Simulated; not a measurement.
# SiGeH6 (singlet): correlated methods under varied settings at distance Ge1–H5 along a hydrogen transfer = 1.917 Å, part 2 of 3

Gaussian basis; the settings change from run to run. Earlier steps stand in the parts before.

**3. MRCISD+Q(relaxed)(10,7)/STO-3G**

The input, in.yaml:

```yaml
crystal:
  periodic: [false, false, false]
  atoms:
    - {symbol: Ge, position_ang: [-0.961572, 0.016507, 0.000000]}
    - {symbol: H, position_ang: [-1.473022, 1.463106, 0.000001]}
    - {symbol: H, position_ang: [-1.473022, -0.706793, 1.252791]}
    - {symbol: H, position_ang: [-1.473022, -0.706793, -1.252792]}
    - {symbol: H, position_ang: [0.955428, 0.016507, 0.000000]}
    - {symbol: Si, position_ang: [2.395428, 0.016507, 0.000000]}
    - {symbol: H, position_ang: [3.007608, -0.857778, 1.090012]}
    - {symbol: H, position_ang: [3.007608, -0.857777, -1.090013]}
basis:
  gaussian: {orbitals: STO-3G, point_charges: [{charge: -0.50, position_ang: [5.763, -0.281, -0.143]}]}
correlation: {method: fic_mrcisd_q_relaxed, electrons: valence, active_space: {window: {electrons: 10, orbitals: 7}, states: [{multiplicity: 1, weights: [1, 1, 1, 1]}]}}
```

Run with:

```
$ dft run in.yaml --threads 1 --pin off --events-out ev --progress --plain --max-ram 2393MiB
```

The program printed:

```text
Functional definition: HF
  name "HF"
  cite "Fock, Z. Phys. 61, 126 (1930) doi:10.1007/BF01340294"
  parent pbe
  exchange = exact_x
  correlation = 0
474 factors; integrals over basis functions are off by at most 3.5e-8 eV
mean field evaluation 1: about -63691.9584 eV, gradient 9.2e0 eV
mean field evaluation 2: about -63691.9709 eV, gradient 9.1e0 eV
mean field evaluation 4: about -63692.4548 eV, gradient 6.5e-1 eV
mean field evaluation 8: about -63692.4585 eV, gradient 5.8e-7 eV
mean field -63692.45848213 eV, -2340.6546769192 hartree, gradient 6.6e-6 eV, S^2 0.000000; 0 other end points of the search recorded, 0 dependent functions left out; unrestricted orbitals would lower it
reference -63692.45848213 eV, -2340.6546769192 hartree; 26, 26 occupied and 7, 7 virtual orbitals, 474 factors
state -63693.99243476 eV, -2340.7110486387 hartree
state -63689.54127552 eV, -2340.5474715537 hartree
state -63687.52431880 eV, -2340.4733497613 hartree
state -63687.15694753 eV, -2340.4598491164 hartree
contracted CI cycle   1: correlation -0.00000000 eV, -0.0000000000 hartree, residual 9.57e0 eV
contracted CI cycle   2: correlation -2.39478853 eV, -0.0880068553 hartree, residual 2.10e0 eV
contracted CI cycle   3: correlation -2.49811477 eV, -0.0918040245 hartree, residual 5.91e-1 eV
contracted CI cycle   4: correlation -2.50568536 eV, -0.0920822385 hartree, residual 1.86e-1 eV
contracted CI cycle   5: correlation -2.50646423 eV, -0.0921108614 hartree, residual 6.62e-2 eV
contracted CI cycle   6: correlation -2.50656926 eV, -0.0921147213 hartree, residual 2.13e-2 eV
contracted CI cycle   7: correlation -2.50657996 eV, -0.0921151146 hartree, residual 6.72e-3 eV
contracted CI cycle   8: correlation -2.50658112 eV, -0.0921151570 hartree, residual 2.16e-3 eV
state -63693.99243476 eV, -2340.7110486387 hartree; corrected -63696.68454232 eV, -2340.8099817669 hartree
contracted CI cycle   1: correlation -0.00000000 eV, -0.0000000000 hartree, residual 9.85e0 eV
contracted CI cycle   2: correlation -2.57428482 eV, -0.0946032221 hartree, residual 2.27e0 eV
contracted CI cycle   3: correlation -2.69914484 eV, -0.0991917433 hartree, residual 1.12e0 eV
contracted CI cycle   4: correlation -2.76852107 eV, -0.1017412727 hartree, residual 1.40e0 eV
contracted CI cycle   5: correlation -2.70103960 eV, -0.0992613746 hartree, residual 7.20e-1 eV
contracted CI cycle   6: correlation -2.71244479 eV, -0.0996805073 hartree, residual 2.57e-1 eV
contracted CI cycle   7: correlation -2.71428250 eV, -0.0997480419 hartree, residual 1.29e-1 eV
contracted CI cycle   8: correlation -2.71598841 eV, -0.0998107329 hartree, residual 3.09e-1 eV
contracted CI cycle   9: correlation -2.71428177 eV, -0.0997480153 hartree, residual 1.02e-1 eV
contracted CI cycle  10: correlation -2.71449672 eV, -0.0997559145 hartree, residual 3.57e-2 eV
contracted CI cycle  11: correlation -2.71453779 eV, -0.0997574238 hartree, residual 2.03e-2 eV
contracted CI cycle  12: correlation -2.71456618 eV, -0.0997584673 hartree, residual 2.62e-2 eV
contracted CI cycle  13: correlation -2.71453858 eV, -0.0997574527 hartree, residual 2.34e-2 eV
contracted CI cycle  14: correlation -2.71454811 eV, -0.0997578029 hartree, residual 7.90e-3 eV
contracted CI cycle  15: correlation -2.71454977 eV, -0.0997578640 hartree, residual 3.11e-3 eV
contracted CI cycle  16: correlation -2.71455014 eV, -0.0997578776 hartree, residual 2.31e-3 eV
state -63689.54127552 eV, -2340.5474715537 hartree; corrected -63692.48032086 eV, -2340.6554794779 hartree
contracted CI cycle   1: correlation 0.00000000 eV, 0.0000000000 hartree, residual 1.01e1 eV
contracted CI cycle   2: correlation -2.80462732 eV, -0.1030681531 hartree, residual 2.38e0 eV
contracted CI cycle   3: correlation -2.96181426 eV, -0.1088446666 hartree, residual 8.45e-1 eV
contracted CI cycle   4: correlation -2.98467481 eV, -0.1096847762 hartree, residual 7.88e-1 eV
contracted CI cycle   5: correlation -2.97577320 eV, -0.1093576481 hartree, residual 5.56e-1 eV
contracted CI cycle   6: correlation -2.98317727 eV, -0.1096297428 hartree, residual 4.61e-1 eV
contracted CI cycle   7: correlation -2.99841950 eV, -0.1101898840 hartree, residual 6.45e-1 eV
contracted CI cycle   8: correlation -2.91860312 eV, -0.1072566862 hartree, residual 1.53e0 eV
contracted CI cycle   9: correlation -2.95578577 eV, -0.1086231235 hartree, residual 3.65e-1 eV
contracted CI cycle  10: correlation -2.95741692 eV, -0.1086830670 hartree, residual 2.10e-1 eV
contracted CI cycle  11: correlation -2.95737154 eV, -0.1086813996 hartree, residual 2.29e-1 eV
contracted CI cycle  12: correlation -2.95853098 eV, -0.1087240081 hartree, residual 1.72e-1 eV
contracted CI cycle  13: correlation -2.95905985 eV, -0.1087434437 hartree, residual 6.93e-2 eV
contracted CI cycle  14: correlation -2.95919681 eV, -0.1087484770 hartree, residual 3.33e-2 eV
contracted CI cycle  15: correlation -2.95929128 eV, -0.1087519488 hartree, residual 8.18e-2 eV
contracted CI cycle  16: correlation -2.95931849 eV, -0.1087529486 hartree, residual 7.35e-2 eV
contracted CI cycle  17: correlation -2.95931715 eV, -0.1087528995 hartree, residual 6.68e-2 eV
contracted CI cycle  18: correlation -2.96116153 eV, -0.1088206789 hartree, residual 8.87e-1 eV
contracted CI cycle  19: correlation -2.95902004 eV, -0.1087419809 hartree, residual 5.33e-2 eV
contracted CI cycle  20: correlation -2.95906938 eV, -0.1087437941 hartree, residual 2.17e-2 eV
contracted CI cycle  21: correlation -2.95908489 eV, -0.1087443638 hartree, residual 1.95e-2 eV
contracted CI cycle  22: correlation -2.95908575 eV, -0.1087443954 hartree, residual 1.47e-2 eV
contracted CI cycle  23: correlation -2.95908383 eV, -0.1087443250 hartree, residual 7.50e-3 eV
contracted CI cycle  24: correlation -2.95908524 eV, -0.1087443767 hartree, residual 4.59e-3 eV
contracted CI cycle  25: correlation -2.95908593 eV, -0.1087444021 hartree, residual 3.24e-3 eV
contracted CI cycle  26: correlation -2.95908659 eV, -0.1087444263 hartree, residual 4.14e-3 eV
contracted CI cycle  27: correlation -2.95908502 eV, -0.1087443686 hartree, residual 1.15e-2 eV
contracted CI cycle  28: correlation -2.95908515 eV, -0.1087443737 hartree, residual 1.49e-2 eV
contracted CI cycle  29: correlation -2.95908265 eV, -0.1087442818 hartree, residual 1.15e-2 eV
contracted CI cycle  30: correlation -2.95908433 eV, -0.1087443433 hartree, residual 3.70e-3 eV
contracted CI cycle  31: correlation -2.95908460 eV, -0.1087443534 hartree, residual 1.78e-3 eV
contracted CI cycle  32: correlation -2.95908467 eV, -0.1087443559 hartree, residual 8.06e-4 eV
state -63687.52431880 eV, -2340.4733497613 hartree; corrected -63690.78231122 eV, -2340.5930787745 hartree
contracted CI cycle   1: correlation 0.00000000 eV, 0.0000000000 hartree, residual 9.91e0 eV
contracted CI cycle   2: correlation -2.78808950 eV, -0.1024603994 hartree, residual 2.19e0 eV
contracted CI cycle   3: correlation -2.94535983 eV, -0.1082399773 hartree, residual 1.48e0 eV
contracted CI cycle   4: correlation -2.97676345 eV, -0.1093940390 hartree, residual 1.17e0 eV
contracted CI cycle   5: correlation -2.94426718 eV, -0.1081998233 hartree, residual 1.69e0 eV
contracted CI cycle   6: correlation -3.05422800 eV, -0.1122408089 hartree, residual 1.97e0 eV
contracted CI cycle   7: correlation -2.83757297 eV, -0.1042788831 hartree, residual 1.77e0 eV
contracted CI cycle   8: correlation -2.88046131 eV, -0.1058550006 hartree, residual 7.86e-1 eV
contracted CI cycle   9: correlation -2.93471940 eV, -0.1078489487 hartree, residual 2.46e0 eV
contracted CI cycle  10: correlation -2.88936873 eV, -0.1061823423 hartree, residual 5.11e-1 eV
contracted CI cycle  11: correlation -2.89446791 eV, -0.1063697338 hartree, residual 2.54e-1 eV
contracted CI cycle  12: correlation -2.89575082 eV, -0.1064168799 hartree, residual 1.97e-1 eV
contracted CI cycle  13: correlation -2.89459964 eV, -0.1063745746 hartree, residual 3.98e-1 eV
contracted CI cycle  14: correlation -2.89670805 eV, -0.1064520575 hartree, residual 1.77e-1 eV
contracted CI cycle  15: correlation -2.90085069 eV, -0.1066042966 hartree, residual 6.26e-1 eV
contracted CI cycle  16: correlation -2.89388170 eV, -0.1063481909 hartree, residual 2.46e-1 eV
contracted CI cycle  17: correlation -2.89578098 eV, -0.1064179881 hartree, residual 2.32e-1 eV
contracted CI cycle  18: correlation -2.89454020 eV, -0.1063723905 hartree, residual 2.94e-1 eV
contracted CI cycle  19: correlation -2.89513974 eV, -0.1063944231 hartree, residual 8.37e-2 eV
contracted CI cycle  20: correlation -2.89524562 eV, -0.1063983141 hartree, residual 3.93e-2 eV
contracted CI cycle  21: correlation -2.89511869 eV, -0.1063936495 hartree, residual 2.03e-1 eV
contracted CI cycle  22: correlation -2.89527379 eV, -0.1063993495 hartree, residual 3.05e-2 eV
contracted CI cycle  23: correlation -2.89529224 eV, -0.1064000274 hartree, residual 1.82e-2 eV
contracted CI cycle  24: correlation -2.89531423 eV, -0.1064008355 hartree, residual 3.62e-2 eV
contracted CI cycle  25: correlation -2.89528553 eV, -0.1063997809 hartree, residual 2.87e-2 eV
contracted CI cycle  26: correlation -2.89585740 eV, -0.1064207966 hartree, residual 9.70e-1 eV
contracted CI cycle  27: correlation -2.89526358 eV, -0.1063989741 hartree, residual 1.96e-2 eV
contracted CI cycle  28: correlation -2.89526895 eV, -0.1063991715 hartree, residual 9.64e-3 eV
contracted CI cycle  29: correlation -2.89581639 eV, -0.1064192895 hartree, residual 2.13e0 eV
contracted CI cycle  30: correlation -2.89527048 eV, -0.1063992277 hartree, residual 7.61e-3 eV
contracted CI cycle  31: correlation -2.89527207 eV, -0.1063992862 hartree, residual 4.51e-3 eV
contracted CI cycle  32: correlation -2.89527265 eV, -0.1063993073 hartree, residual 2.83e-3 eV
contracted CI cycle  33: correlation -2.89527209 eV, -0.1063992869 hartree, residual 7.03e-3 eV
contracted CI cycle  34: correlation -2.89527291 eV, -0.1063993170 hartree, residual 6.09e-3 eV
contracted CI cycle  35: correlation -2.89527592 eV, -0.1063994276 hartree, residual 1.86e-2 eV
contracted CI cycle  36: correlation -2.89527158 eV, -0.1063992683 hartree, residual 6.75e-3 eV
contracted CI cycle  37: correlation -2.89527247 eV, -0.1063993008 hartree, residual 3.94e-3 eV
contracted CI cycle  38: correlation -2.89527248 eV, -0.1063993010 hartree, residual 4.61e-3 eV
contracted CI cycle  39: correlation -2.89527236 eV, -0.1063992969 hartree, residual 1.65e-3 eV
state -63687.15694753 eV, -2340.4598491164 hartree; corrected -63690.32486538 eV, -2340.5762679500 hartree
state -63693.99130397 eV, -2340.7110070828 hartree
state -63689.53759358 eV, -2340.5473362448 hartree
state -63687.52317995 eV, -2340.4733079095 hartree
state -63687.15809934 eV, -2340.4598914446 hartree
contracted CI cycle   1: correlation 0.00000000 eV, 0.0000000000 hartree, residual 9.57e0 eV
contracted CI cycle   2: correlation -2.39574451 eV, -0.0880419870 hartree, residual 2.10e0 eV
contracted CI cycle   3: correlation -2.49912746 eV, -0.0918412402 hartree, residual 5.91e-1 eV
contracted CI cycle   4: correlation -2.50671081 eV, -0.0921199233 hartree, residual 1.86e-1 eV
contracted CI cycle   5: correlation -2.50748991 eV, -0.0921485545 hartree, residual 6.61e-2 eV
contracted CI cycle   6: correlation -2.50759467 eV, -0.0921524043 hartree, residual 2.13e-2 eV
contracted CI cycle   7: correlation -2.50760536 eV, -0.0921527972 hartree, residual 6.72e-3 eV
contracted CI cycle   8: correlation -2.50760651 eV, -0.0921528396 hartree, residual 2.16e-3 eV
state -63693.99130397 eV, -2340.7110070828 hartree; corrected -63696.68460050 eV, -2340.8099839048 hartree
contracted CI cycle   1: correlation 0.00000000 eV, 0.0000000000 hartree, residual 9.86e0 eV
contracted CI cycle   2: correlation -2.57720900 eV, -0.0947106838 hartree, residual 2.27e0 eV
contracted CI cycle   3: correlation -2.70231499 eV, -0.0993082440 hartree, residual 1.11e0 eV
contracted CI cycle   4: correlation -2.76999813 eV, -0.1017955535 hartree, residual 1.38e0 eV
contracted CI cycle   5: correlation -2.70418834 eV, -0.0993770887 hartree, residual 7.21e-1 eV
contracted CI cycle   6: correlation -2.71555162 eV, -0.0997946813 hartree, residual 2.56e-1 eV
contracted CI cycle   7: correlation -2.71738060 eV, -0.0998618951 hartree, residual 1.19e-1 eV
contracted CI cycle   8: correlation -2.71846591 eV, -0.0999017797 hartree, residual 2.04e-1 eV
contracted CI cycle   9: correlation -2.71739127 eV, -0.0998622871 hartree, residual 1.05e-1 eV
contracted CI cycle  10: correlation -2.71760254 eV, -0.0998700513 hartree, residual 3.59e-2 eV
contracted CI cycle  11: correlation -2.71764425 eV, -0.0998715840 hartree, residual 1.93e-2 eV
contracted CI cycle  12: correlation -2.71766451 eV, -0.0998723288 hartree, residual 1.84e-2 eV
contracted CI cycle  13: correlation -2.71764579 eV, -0.0998716408 hartree, residual 2.54e-2 eV
contracted CI cycle  14: correlation -2.71765481 eV, -0.0998719721 hartree, residual 7.90e-3 eV
contracted CI cycle  15: correlation -2.71765646 eV, -0.0998720329 hartree, residual 2.95e-3 eV
contracted CI cycle  16: correlation -2.71765675 eV, -0.0998720433 hartree, residual 1.73e-3 eV
state -63689.53759358 eV, -2340.5473362448 hartree; corrected -63692.48045270 eV, -2340.6554843229 hartree
contracted CI cycle   1: correlation -0.00000000 eV, -0.0000000000 hartree, residual 1.01e1 eV
contracted CI cycle   2: correlation -2.80550631 eV, -0.1031004554 hartree, residual 2.38e0 eV
contracted CI cycle   3: correlation -2.96255157 eV, -0.1088717620 hartree, residual 8.43e-1 eV
contracted CI cycle   4: correlation -2.98532321 eV, -0.1097086044 hartree, residual 7.83e-1 eV
contracted CI cycle   5: correlation -2.97646127 eV, -0.1093829342 hartree, residual 5.52e-1 eV
contracted CI cycle   6: correlation -2.98365694 eV, -0.1096473703 hartree, residual 4.55e-1 eV
contracted CI cycle   7: correlation -2.99784390 eV, -0.1101687312 hartree, residual 6.12e-1 eV
contracted CI cycle   8: correlation -2.91847628 eV, -0.1072520251 hartree, residual 1.60e0 eV
contracted CI cycle   9: correlation -2.95761972 eV, -0.1086905200 hartree, residual 3.65e-1 eV
contracted CI cycle  10: correlation -2.95925306 eV, -0.1087505442 hartree, residual 2.10e-1 eV
contracted CI cycle  11: correlation -2.95918386 eV, -0.1087480010 hartree, residual 2.34e-1 eV
contracted CI cycle  12: correlation -2.96036702 eV, -0.1087914812 hartree, residual 1.73e-1 eV
contracted CI cycle  13: correlation -2.96089644 eV, -0.1088109373 hartree, residual 6.87e-2 eV
contracted CI cycle  14: correlation -2.96103238 eV, -0.1088159331 hartree, residual 3.31e-2 eV
contracted CI cycle  15: correlation -2.96111531 eV, -0.1088189804 hartree, residual 6.99e-2 eV
contracted CI cycle  16: correlation -2.96114761 eV, -0.1088201675 hartree, residual 6.62e-2 eV
contracted CI cycle  17: correlation -2.96114760 eV, -0.1088201670 hartree, residual 6.57e-2 eV
contracted CI cycle  18: correlation -2.96234464 eV, -0.1088641576 hartree, residual 6.23e-1 eV
contracted CI cycle  19: correlation -2.96086146 eV, -0.1088096516 hartree, residual 5.13e-2 eV
contracted CI cycle  20: correlation -2.96091174 eV, -0.1088114996 hartree, residual 2.13e-2 eV
contracted CI cycle  21: correlation -2.96092319 eV, -0.1088119204 hartree, residual 1.08e-2 eV
contracted CI cycle  22: correlation -2.96092529 eV, -0.1088119974 hartree, residual 5.03e-3 eV
contracted CI cycle  23: correlation -2.96092485 eV, -0.1088119814 hartree, residual 9.62e-3 eV
contracted CI cycle  24: correlation -2.96092587 eV, -0.1088120189 hartree, residual 6.55e-3 eV
contracted CI cycle  25: correlation -2.96092642 eV, -0.1088120391 hartree, residual 2.03e-3 eV
state -63687.52317995 eV, -2340.4733079095 hartree; corrected -63690.78406292 eV, -2340.5931431484 hartree
contracted CI cycle   1: correlation 0.00000000 eV, 0.0000000000 hartree, residual 9.90e0 eV
contracted CI cycle   2: correlation -2.78738464 eV, -0.1024344961 hartree, residual 2.19e0 eV
contracted CI cycle   3: correlation -2.94517305 eV, -0.1082331134 hartree, residual 1.48e0 eV
contracted CI cycle   4: correlation -2.97728839 eV, -0.1094133303 hartree, residual 1.18e0 eV
contracted CI cycle   5: correlation -2.94478627 eV, -0.1082188992 hartree, residual 1.69e0 eV
contracted CI cycle   6: correlation -3.05184882 eV, -0.1121533753 hartree, residual 2.01e0 eV
contracted CI cycle   7: correlation -2.83623163 eV, -0.1042295898 hartree, residual 1.76e0 eV
contracted CI cycle   8: correlation -2.87813838 eV, -0.1057696346 hartree, residual 7.82e-1 eV
contracted CI cycle   9: correlation -2.94639564 eV, -0.1082780427 hartree, residual 3.11e0 eV
contracted CI cycle  10: correlation -2.88759189 eV, -0.1061170447 hartree, residual 5.07e-1 eV
contracted CI cycle  11: correlation -2.89272026 eV, -0.1063055089 hartree, residual 2.54e-1 eV
contracted CI cycle  12: correlation -2.89398017 eV, -0.1063518095 hartree, residual 2.04e-1 eV
contracted CI cycle  13: correlation -2.89294664 eV, -0.1063138281 hartree, residual 3.74e-1 eV
contracted CI cycle  14: correlation -2.89503297 eV, -0.1063904993 hartree, residual 1.87e-1 eV
contracted CI cycle  15: correlation -2.90086086 eV, -0.1066046702 hartree, residual 8.21e-1 eV
contracted CI cycle  16: correlation -2.89201452 eV, -0.1062795734 hartree, residual 2.44e-1 eV
contracted CI cycle  17: correlation -2.89405551 eV, -0.1063545782 hartree, residual 2.60e-1 eV
contracted CI cycle  18: correlation -2.89271032 eV, -0.1063051434 hartree, residual 2.61e-1 eV
contracted CI cycle  19: correlation -2.89326706 eV, -0.1063256034 hartree, residual 8.40e-2 eV
contracted CI cycle  20: correlation -2.89336984 eV, -0.1063293805 hartree, residual 4.08e-2 eV
contracted CI cycle  21: correlation -2.89328739 eV, -0.1063263505 hartree, residual 1.43e-1 eV
contracted CI cycle  22: correlation -2.89340162 eV, -0.1063305483 hartree, residual 3.02e-2 eV
contracted CI cycle  23: correlation -2.89342282 eV, -0.1063313274 hartree, residual 2.08e-2 eV
contracted CI cycle  24: correlation -2.89345311 eV, -0.1063324406 hartree, residual 4.62e-2 eV
contracted CI cycle  25: correlation -2.89341502 eV, -0.1063310408 hartree, residual 3.14e-2 eV
contracted CI cycle  26: correlation -2.89297054 eV, -0.1063147065 hartree, residual 6.49e-1 eV
contracted CI cycle  27: correlation -2.89338830 eV, -0.1063300587 hartree, residual 1.90e-2 eV
contracted CI cycle  28: correlation -2.89339319 eV, -0.1063302387 hartree, residual 9.68e-3 eV
contracted CI cycle  29: correlation -2.89337630 eV, -0.1063296178 hartree, residual 7.51e-2 eV
contracted CI cycle  30: correlation -2.89339487 eV, -0.1063303002 hartree, residual 7.26e-3 eV
contracted CI cycle  31: correlation -2.89339645 eV, -0.1063303584 hartree, residual 4.67e-3 eV
contracted CI cycle  32: correlation -2.89339697 eV, -0.1063303775 hartree, residual 2.94e-3 eV
contracted CI cycle  33: correlation -2.89339666 eV, -0.1063303662 hartree, residual 5.20e-3 eV
contracted CI cycle  34: correlation -2.89339737 eV, -0.1063303922 hartree, residual 4.89e-3 eV
contracted CI cycle  35: correlation -2.89340081 eV, -0.1063305184 hartree, residual 2.18e-2 eV
contracted CI cycle  36: correlation -2.89339581 eV, -0.1063303350 hartree, residual 7.99e-3 eV
contracted CI cycle  37: correlation -2.89339723 eV, -0.1063303869 hartree, residual 7.12e-3 eV
contracted CI cycle  38: correlation -2.89339603 eV, -0.1063303428 hartree, residual 1.29e-2 eV
contracted CI cycle  39: correlation -2.89339673 eV, -0.1063303685 hartree, residual 1.86e-3 eV
contracted CI cycle  40: correlation -2.89339680 eV, -0.1063303713 hartree, residual 8.87e-4 eV
contracted CI cycle  41: correlation -2.89339670 eV, -0.1063303674 hartree, residual 5.80e-3 eV
contracted CI cycle  42: correlation -2.89339682 eV, -0.1063303721 hartree, residual 1.34e-3 eV
state -63687.15809934 eV, -2340.4598914446 hartree; corrected -63690.32349989 eV, -2340.5762177690 hartree
state -63693.99130397 eV, -2340.7110070828 hartree; corrected -63696.68460050 eV, -2340.8099839048 hartree
state -63689.53759358 eV, -2340.5473362448 hartree; corrected -63692.48045270 eV, -2340.6554843229 hartree
state -63687.52317995 eV, -2340.4733079095 hartree; corrected -63690.78406292 eV, -2340.5931431484 hartree
state -63687.15809934 eV, -2340.4598914446 hartree; corrected -63690.32349989 eV, -2340.5762177690 hartree
WARN: the results are in doubt because another end's mean lies 0.001 eV lower, and its corrected mean 0.000 eV higher
Total energy: -63692.56815400 eV, -2340.6587072863 hartree
In doubt: another end's mean lies 0.001 eV lower, and its corrected mean 0.000 eV higher
```

Run time: 19 s. Hardware: 1 thread of AMD EPYC 7R43, shared host.

From the report: 441 determinants; active occupations (of the averaged states) 2.00, 1.99, 1.96, 1.73, 1.28, 1.01, 0.04. The program marks this result as in doubt; its last lines say why.

[end of part 2 of 3]
